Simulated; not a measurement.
# Ti3O5: relaxing cell and atoms

The task, for Ti3O5: one run (relaxing cell and atoms).

Method: DFT r2SCAN, scalar-relativistic, plane waves, PAW.

## (1) Starting point

Symmetry: C2/m, No. 12, monoclinic system. The conventional cell has a = 9.781 Å, b = 3.787 Å, c = 9.961 Å, α = 90.00°, β = 91.87°, γ = 90.00°. Ti (site symmetry m) has 6 O at 1.88 to 2.17 Å as nearest neighbours. Ti (site symmetry m) is surrounded by 6 O at 1.91 to 2.23 Å. Around O (site symmetry m) lie 3 Ti at 1.88 to 1.98 Å. O (site symmetry m) is surrounded by 4 Ti at 1.95 to 2.23 Å. O (site symmetry m) is surrounded by 3 Ti at 1.88 to 1.97 Å. O (site symmetry m) is surrounded by 4 Ti at 2.01 to 2.21 Å. O (site symmetry m) has 4 Ti at 1.97 to 2.17 Å as nearest neighbours.

Structure file:

```
CELL_PARAMETERS angstrom
4.89035 -1.89359 0.00000
4.89035 1.89359 0.00000
-0.32473 0.00000 9.95578
ATOMIC_POSITIONS crystal
Ti 0.19707 0.19707 0.75631
Ti 0.87168 0.87168 0.94867
Ti 0.80293 0.80293 0.24369
Ti 0.12832 0.12832 0.05133
Ti 0.13527 0.13527 0.43547
Ti 0.86473 0.86473 0.56453
O 0.94812 0.94812 0.38669
O 0.67737 0.67737 0.06068
O 0.04598 0.04598 0.86784
O 0.95402 0.95402 0.13216
O 0.32263 0.32263 0.93932
O 0.76576 0.76576 0.74884
O 0.31193 0.31193 0.57364
O 0.23424 0.23424 0.25116
O 0.05188 0.05188 0.61331
O 0.68807 0.68807 0.42636
```

The structure rests on an entry of the Materials Project (structure only); cell or positions may have been set otherwise for this series.

## (2) Relaxing cell and atoms: Ti3O5, moments ++++++

input.yaml

```yaml
crystal:
  lattice:
    - [4.8903512795, -1.89359311, 0.0]
    - [4.8903512795, 1.89359311, 0.0]
    - [-0.3247276727, 0.0, 9.9557803806]
  atoms:
    - { symbol: Ti, position: [0.19707178, 0.19707178, 0.75631116], spin: 0.8 }
    - { symbol: Ti, position: [0.87168275, 0.87168275, 0.9486743], spin: 0.8 }
    - { symbol: Ti, position: [0.80292822, 0.80292822, 0.24368884], spin: 0.8 }
    - { symbol: Ti, position: [0.12831725, 0.12831725, 0.0513257], spin: 0.8 }
    - { symbol: Ti, position: [0.13527331, 0.13527331, 0.43546525], spin: 0.8 }
    - { symbol: Ti, position: [0.86472669, 0.86472669, 0.56453475], spin: 0.8 }
    - { symbol: O, position: [0.94812472, 0.94812472, 0.3866948] }
    - { symbol: O, position: [0.67736902, 0.67736902, 0.06067561] }
    - { symbol: O, position: [0.04598421, 0.04598421, 0.86784489] }
    - { symbol: O, position: [0.95401579, 0.95401579, 0.13215511] }
    - { symbol: O, position: [0.32263098, 0.32263098, 0.93932439] }
    - { symbol: O, position: [0.76576414, 0.76576414, 0.74883953] }
    - { symbol: O, position: [0.31193474, 0.31193474, 0.573637] }
    - { symbol: O, position: [0.23423586, 0.23423586, 0.25116047] }
    - { symbol: O, position: [0.05187528, 0.05187528, 0.6133052] }
    - { symbol: O, position: [0.68806526, 0.68806526, 0.426363] }
magnetization:
  spin_polarized: true
scf:
  occupations: { method: gaussian, width: 0.05 }
output:
  forces: true
  stress: true
  eigenvalues: true
  populations: true
hamiltonian:
  xc: r2scan
kpoints:
  mp_grid: { grid: [6, 6, 3] }
relax:
  f_tol: 0.01
  max_steps: 80
  cell: { stress_tol: 0.1 }
```

On the command line:

```console
> dft run input.yaml --threads 8 --pin off --max-ram 28672MiB --backend cpu --events-out ev --progress --plain --runs-dir out
```

The log of the run:

```text
Warning: RAYON_NUM_THREADS=8 ignored (pool sized by the plan → 8); use --threads N
Engine: dft, aarch64-unknown-linux-gnu
Pseudopotentials: kind: paw
Pseudopotential: Ti, paw, valence charge 12, recommended cutoff 500 eV (meta_gga), Ti.paw
Pseudopotential: O, paw, valence charge 6, recommended cutoff 500 eV (meta_gga), O.paw
Functional definition: r2SCAN
  parameter k0 = 0.174
  parameter k1 = 0.065
  parameter a1 = 4.9479
  exchange = r2scan_x(k0 = k0, k1 = k1, a1 = a1)
  correlation = r2scan_c
Crystal: 16 atoms, lattice volume = 184.388 Å³
Basis set: ecut = 500 eV, 4687 PW (Γ), exchange–correlation on 160×160×300 points (64 copies of the dense FFT grid, shifted against one another)
Bands: 85, of which v1, the nominal top of the filled ones, is band 66 counted from 1 (65 counted from 0)
Symmetry: 4 space group operations
Space group: C2/m (ITA 12), of the structure as read, at distance tolerance 5.7e-5 Å
Magnetic group: BNS 12.58 (UNI 65), of the structure as read, at distance tolerance 5.7e-5 Å
k-points: 34 of 108
Non-local potential: Ti, projectors of the file, l = 0: 3, l = 1: 2, l = 2: 3, l = 3: 1
Non-local potential: O, projectors of the file, l = 0: 2, l = 1: 2, l = 2: 1
PAW form: soft (Blöchl's): semilocal exchange-correlation on the pseudo side does not see the compensation charge
PAW frozen core: Ti, regenerated for the run's functional (the file was generated under x = pbe(κ = 0.804, μ = 0.2195149727645171), c = pbe(β = 0.06672455060314922))
PAW frozen core: O, regenerated for the run's functional (the file was generated under x = pbe(κ = 0.804, μ = 0.2195149727645171), c = pbe(β = 0.06672455060314922))
PAW one-centre angular grid: Ti, 590 points (default); XC on 160 Gauss nodes
PAW one-centre angular grid: O, 302 points (default); XC on 160 Gauss nodes
Initial density: superposition of atomic densities (chi_scale 0.1, normalization cell, long waves kept (reshape's long-wave potential 0.26 eV rms))
Starting moments: Σ|m| = 4.8 μB on 6 of 16 sites
Initial wavefunctions: pseudopotential atomic-orbital guess
Functional: x = r2scan, c = r2scan; τ floored in thin density (d = 2e-4 eV/Å³)
SCF iter   1: F=—  HF=-20738.085774 eV  |F-HF|=—  |Δ(HF+E_count)|=         —  Δρ=3.40e-2 (↑3.10e-2 ↓3.40e-2)  dr2=1.00e1  dr2_τ=3.55e-1  dr2_m=2.82e-1  M=2.817 μB ∫|m|=3.501 μB  β_m=0.73  ethr=3.10e-3  ⟨swp⟩=5.5  Hψ=21889  notcnv=0
Mixer restart at iter 1: flushing history
preconditioner: auto → Kerker (q_TF=auto, 2.580 Å⁻¹)  [metal: Δε(μ)=0.002 eV  Ē_g=11.341 eV  σ=0.050 eV  W_gap=0.02  n_scr=48 (ndim 8)  ℏωp=25.1 eV  f_vac=0.015  D(μ)=10.37/eV (n_scr^D=100)]
spin=Collinear: Kerker preconditioning applied to the charge; magnetization (m = ρ↑ − ρ↓) channel mixes plain (no charge-response kernel on spin).
SCF iter   2: F=—  HF=-20737.533445 eV  |F-HF|=—  |Δ(HF+E_count)|=   5.52e-1  Δρ=2.31e-2 (↑2.27e-2 ↓2.31e-2)  dr2=6.47e0  dr2_τ=3.83e-2  dr2_m=4.20e-2  M=2.781 μB ∫|m|=3.405 μB  β_m=0.65  ethr=3.10e-3  ⟨swp⟩=2.0  Hψ=7181  notcnv=0  defer=722  κ⁻¹=1.0e0(r=1)
SCF iter   3: F=—  HF=-20737.538757 eV  |F-HF|=—  |Δ(HF+E_count)|=   5.31e-3  Δρ=1.49e-2 (↑1.49e-2 ↓1.42e-2)  dr2=3.11e0  dr2_τ=1.56e-2  dr2_m=1.09e-2  M=2.741 μB ∫|m|=3.244 μB  β_m=1.00  ethr=3.10e-3  ⟨swp⟩=2.7  Hψ=8840  notcnv=0  defer=722  κ⁻¹=1.5e-1(r=2)
SCF iter   4: F=—  HF=-20737.527593 eV  |F-HF|=—  |Δ(HF+E_count)|=   1.12e-2  Δρ=7.90e-3 (↑7.90e-3 ↓7.73e-3)  dr2=1.07e0  dr2_τ=5.26e-3  dr2_m=3.35e-3  M=2.664 μB ∫|m|=3.063 μB  β_m=1.00  ethr=2.35e-3  ⟨swp⟩=2.0  Hψ=7061  notcnv=0  defer=809  κ⁻¹=5.5e-2(r=3)
SCF iter   5: F=—  HF=-20737.414963 eV  |F-HF|=—  |Δ(HF+E_count)|=   1.13e-1  Δρ=6.01e-3 (↑6.01e-3 ↓5.26e-3)  dr2=3.29e-1  dr2_τ=2.56e-3  dr2_m=1.62e-3  M=2.563 μB ∫|m|=2.889 μB  β_m=1.00  ethr=8.12e-4  ⟨swp⟩=2.1  Hψ=8157  notcnv=0  defer=806  κ⁻¹=7.4e-3(r=4)
[... 38 lines left out ...]
E sigma→0 (E₀):  -20737.673007 eV
Entropy (-TS):   -0.007515 eV (-0.470 meV/atom)
Fermi energy:    11.415487 eV
--- Per-component energies (eV) ---
  E_band       = -1332.237765
  E_kinetic    = 3409.583453
  E_local      = -9779.611282  (includes V_loc(G=0)·N_el)
  E_nonlocal   = 503.528107
  E_hartree    = 3857.782957
  E_xc         = -1300.284847
  E_vxc        = -1866.136709  (∫ρ·V_xc dr)
  E_paw        = -7934.297492  (= ΣΔE_a)
  E_vpaw       = -1438.517990  (= ΣTr[D̂ρ^β])
  E_aug_tail   = 0.010951  (compensation charges beyond the density's cutoff)
  E_vtau       = 123.339911  (kinetic-family band-sum trace: ∫τ·v_τ [+ j·A + Jᵃ·Aᵃ] dr)
  E_ewald      = -9492.540944
  E_core_change = -1.840152  (= ΣΔE_core)
  E_smearing   = -0.007515  (= −TS)
  E_closure    = 0.000000  (closes the sum)
  Σ components = -20737.676764   (vs F -20737.676764, Δ=0.00e0)
--- Forces (eV/Å), atoms counted from 1 ---
  atom   1  Ti    -0.00002599    -0.00000000     0.00030302
  atom   2  Ti     0.00195980    -0.00000000     0.00046609
  atom   3  Ti     0.00002599     0.00000000    -0.00030302
  atom   4  Ti    -0.00195980     0.00000000    -0.00046609
  atom   5  Ti     0.00155492     0.00000000    -0.00192389
  atom   6  Ti    -0.00155492    -0.00000000     0.00192389
  atom   7  O      0.00098198     0.00000000    -0.00378351
  atom   8  O     -0.00183015    -0.00000000    -0.00130140
  atom   9  O     -0.00022022     0.00000000     0.00210149
  atom  10  O      0.00022022     0.00000000    -0.00210149
  atom  11  O      0.00183015     0.00000000     0.00130140
  atom  12  O      0.00146119     0.00000000     0.00013741
  atom  13  O      0.00029480    -0.00000000    -0.00036918
  atom  14  O     -0.00146119    -0.00000000    -0.00013741
  atom  15  O     -0.00098198    -0.00000000     0.00378351
  atom  16  O     -0.00029480     0.00000000     0.00036918
  max |Σ_I F_I| component: 4.34e-19 eV/Å
--- Stress (GPa, compression-positive) ---
        0.017951       0.000000       0.001106
        0.000000       0.007049       0.000000
        0.001112       0.000000      -0.001849
  P = ⅓ Tr σ = 0.0077 GPa (0.077 kbar)
--- Band table (eV; the first three rows and the last of 68) ---
[... 4 lines left out ...]
--- Relaxed structure (8 steps of the walk, 6 accepted, 1 SCFs on fresh bases) ---
  F+E_penalty+E_count = -20737.67676442 eV   max|allowed force component| = 3.784e-3 eV/Å   (the final SCF, on the basis selected at the relaxed cell)
  cell:  # Å, volume = 183.4378 Å³
    - [4.883650590457591, -1.8871836311749137, 0.003024685845083204]
    - [4.883650590457591, 1.8871836311749137, 0.003024685845083204]
    - [-0.31812507805868273, -3.127420773941382e-33, 9.951567681037348]
  atoms:
    - { symbol: Ti, position: [0.19710128468088928, 0.19710128468088928, 0.7563434252786783] }
    - { symbol: Ti, position: [0.8722220402838499, 0.8722220402838499, 0.9489638845095911] }
    - { symbol: Ti, position: [0.8028987153191105, 0.8028987153191105, 0.24365657472132163] }
    - { symbol: Ti, position: [0.1277779597161501, 0.1277779597161501, 0.051036115490408734] }
    - { symbol: Ti, position: [0.1345547025324407, 0.1345547025324407, 0.43556873912499083] }
    - { symbol: Ti, position: [0.8654452974675593, 0.8654452974675593, 0.5644312608750092] }
    - { symbol: O, position: [0.9482015159031729, 0.9482015159031729, 0.38675654459346676] }
    - { symbol: O, position: [0.6773630009108869, 0.6773630009108869, 0.06100117628330868] }
    - { symbol: O, position: [0.0462766527878533, 0.0462766527878533, 0.8676639126243976] }
    - { symbol: O, position: [0.9537233472121468, 0.9537233472121468, 0.1323360873756026] }
    - { symbol: O, position: [0.3226369990891131, 0.3226369990891131, 0.9389988237166911] }
    - { symbol: O, position: [0.7664128120661584, 0.7664128120661584, 0.7489117663629863] }
    - { symbol: O, position: [0.3121425243665253, 0.3121425243665253, 0.5732993262075382] }
    - { symbol: O, position: [0.23358718793384137, 0.23358718793384137, 0.25108823363701366] }
    - { symbol: O, position: [0.05179848409682745, 0.05179848409682745, 0.613243455406533] }
    - { symbol: O, position: [0.6878574756334747, 0.6878574756334747, 0.42670067379246174] }
--- Löwdin populations: 16 sites ---
  site symbol       q [e]    m [muB]
     0     Ti     10.7100     0.6170
     1     Ti     10.7780    -0.0321
     2     Ti     10.7100     0.6170
     3     Ti     10.7780    -0.0321
     4     Ti     10.6480     0.4817
     5     Ti     10.6480     0.4817
     6      O      6.6729    -0.0474
     7      O      6.7712     0.0078
     8      O      6.6464    -0.0223
     9      O      6.6464    -0.0223
    10      O      6.7712     0.0078
    11      O      6.7871    -0.0058
    12      O      6.7621    -0.0074
    13      O      6.7871    -0.0058
    14      O      6.6729    -0.0474
    15      O      6.7621    -0.0074
  spilling = 0.003399 (of n_electrons = 132.000000)
```

Wall time 5.9 min (8 threads of Arm Neoverse V1, shared host); peak memory 2.3 GiB.

Relaxation path:

| step | energy from step 1 (eV/cell) | largest force component (eV/Å) | pressure (GPa) | volume (Å³) |
| --- | --- | --- | --- | --- |
| 1 | 0.0000 | 0.1470 | -1.19 | 184.39 |
| 2 | -0.0049 | 0.0736 | -0.35 | 183.69 |
| 3 | -0.0060 | 0.0188 | 0.04 | 183.39 |
| 4 | -0.0060 | 0.0358 | 0.04 | 183.40 |
| 5 | -0.0062 | 0.0108 | 0.04 | 183.40 |
| 6 | -0.0061 | 0.0211 | -0.01 | 183.47 |
| 7 | -0.0062 | 0.0107 | 0.00 | 183.42 |
| 8 | -0.0062 | 0.0037 | 0.01 | 183.44 |
| 9 | -0.0055 | 0.0038 | 0.01 | 183.44 |

Step 1 is the start. Step 9 repeats the geometry before it on a plane-wave basis chosen anew for that cell, so its energy need not be comparable with the rows above. Steps 4, 6 were tried and not accepted.

Lengths and angles in the start's conventional setting:

|  | before | after | change |
| --- | --- | --- | --- |
| a (Å) | 9.781 | 9.767 | -0.1 % |
| b (Å) | 3.787 | 3.774 | -0.3 % |
| c (Å) | 9.961 | 9.957 | 0.0 % |
| β (°) | 91.87 | 91.80 | -0.1 % |
| volume (Å³/atom) | 11.52 | 11.46 | -0.5 % |
| shortest distance (Å) | 1.878 | 1.869 | -0.4 % |
| space group (0.01 Å) | C2/m | C2/m | same |

Forces and stress were held to the start's 4 operations: a distortion of lower symmetry was not tested.

Site by site:

| atom | moment in the atom's sphere (μB) | Löwdin electrons |
| --- | --- | --- |
| Ti1 | 0.41 | 10.71 |
| Ti2 | -0.03 | 10.78 |
| Ti3 | 0.41 | 10.71 |
| Ti4 | -0.03 | 10.78 |
| Ti5 | 0.32 | 10.65 |
| Ti6 | 0.32 | 10.65 |
| O7 | -0.04 | 6.67 |
| O8 | 0.01 | 6.77 |
| O9 | -0.02 | 6.65 |
| O10 | -0.02 | 6.65 |
| O11 | 0.01 | 6.77 |
| O12 | 0.00 | 6.79 |
| O13 | 0.00 | 6.76 |
| O14 | 0.00 | 6.79 |
| O15 | -0.04 | 6.67 |
| O16 | 0.00 | 6.76 |

The Löwdin counts miss 0.45 of the 132 electrons, which the atomic orbitals do not span, so they are no charges.

## (3) Results

| step | volume (Å³/atom) | pressure (GPa) | energy (eV) | gap on the mesh (eV) | moment (μB/cell) | largest site moment (μB) | time |
| --- | --- | --- | --- | --- | --- | --- | --- |
| 2 | 11.46 | 0.0 | -20737.673 | 0.00 | 2.00 | 0.41 | 5.9 min |

```
                           quantity                                                                      value
relaxed cell, step 2 (conventional)  a = 9.767 Å, b = 3.774 Å, c = 9.957 Å, α = 90.00°, β = 91.80°, γ = 90.00°
```

The magnetic state reached may not be the lowest one. 
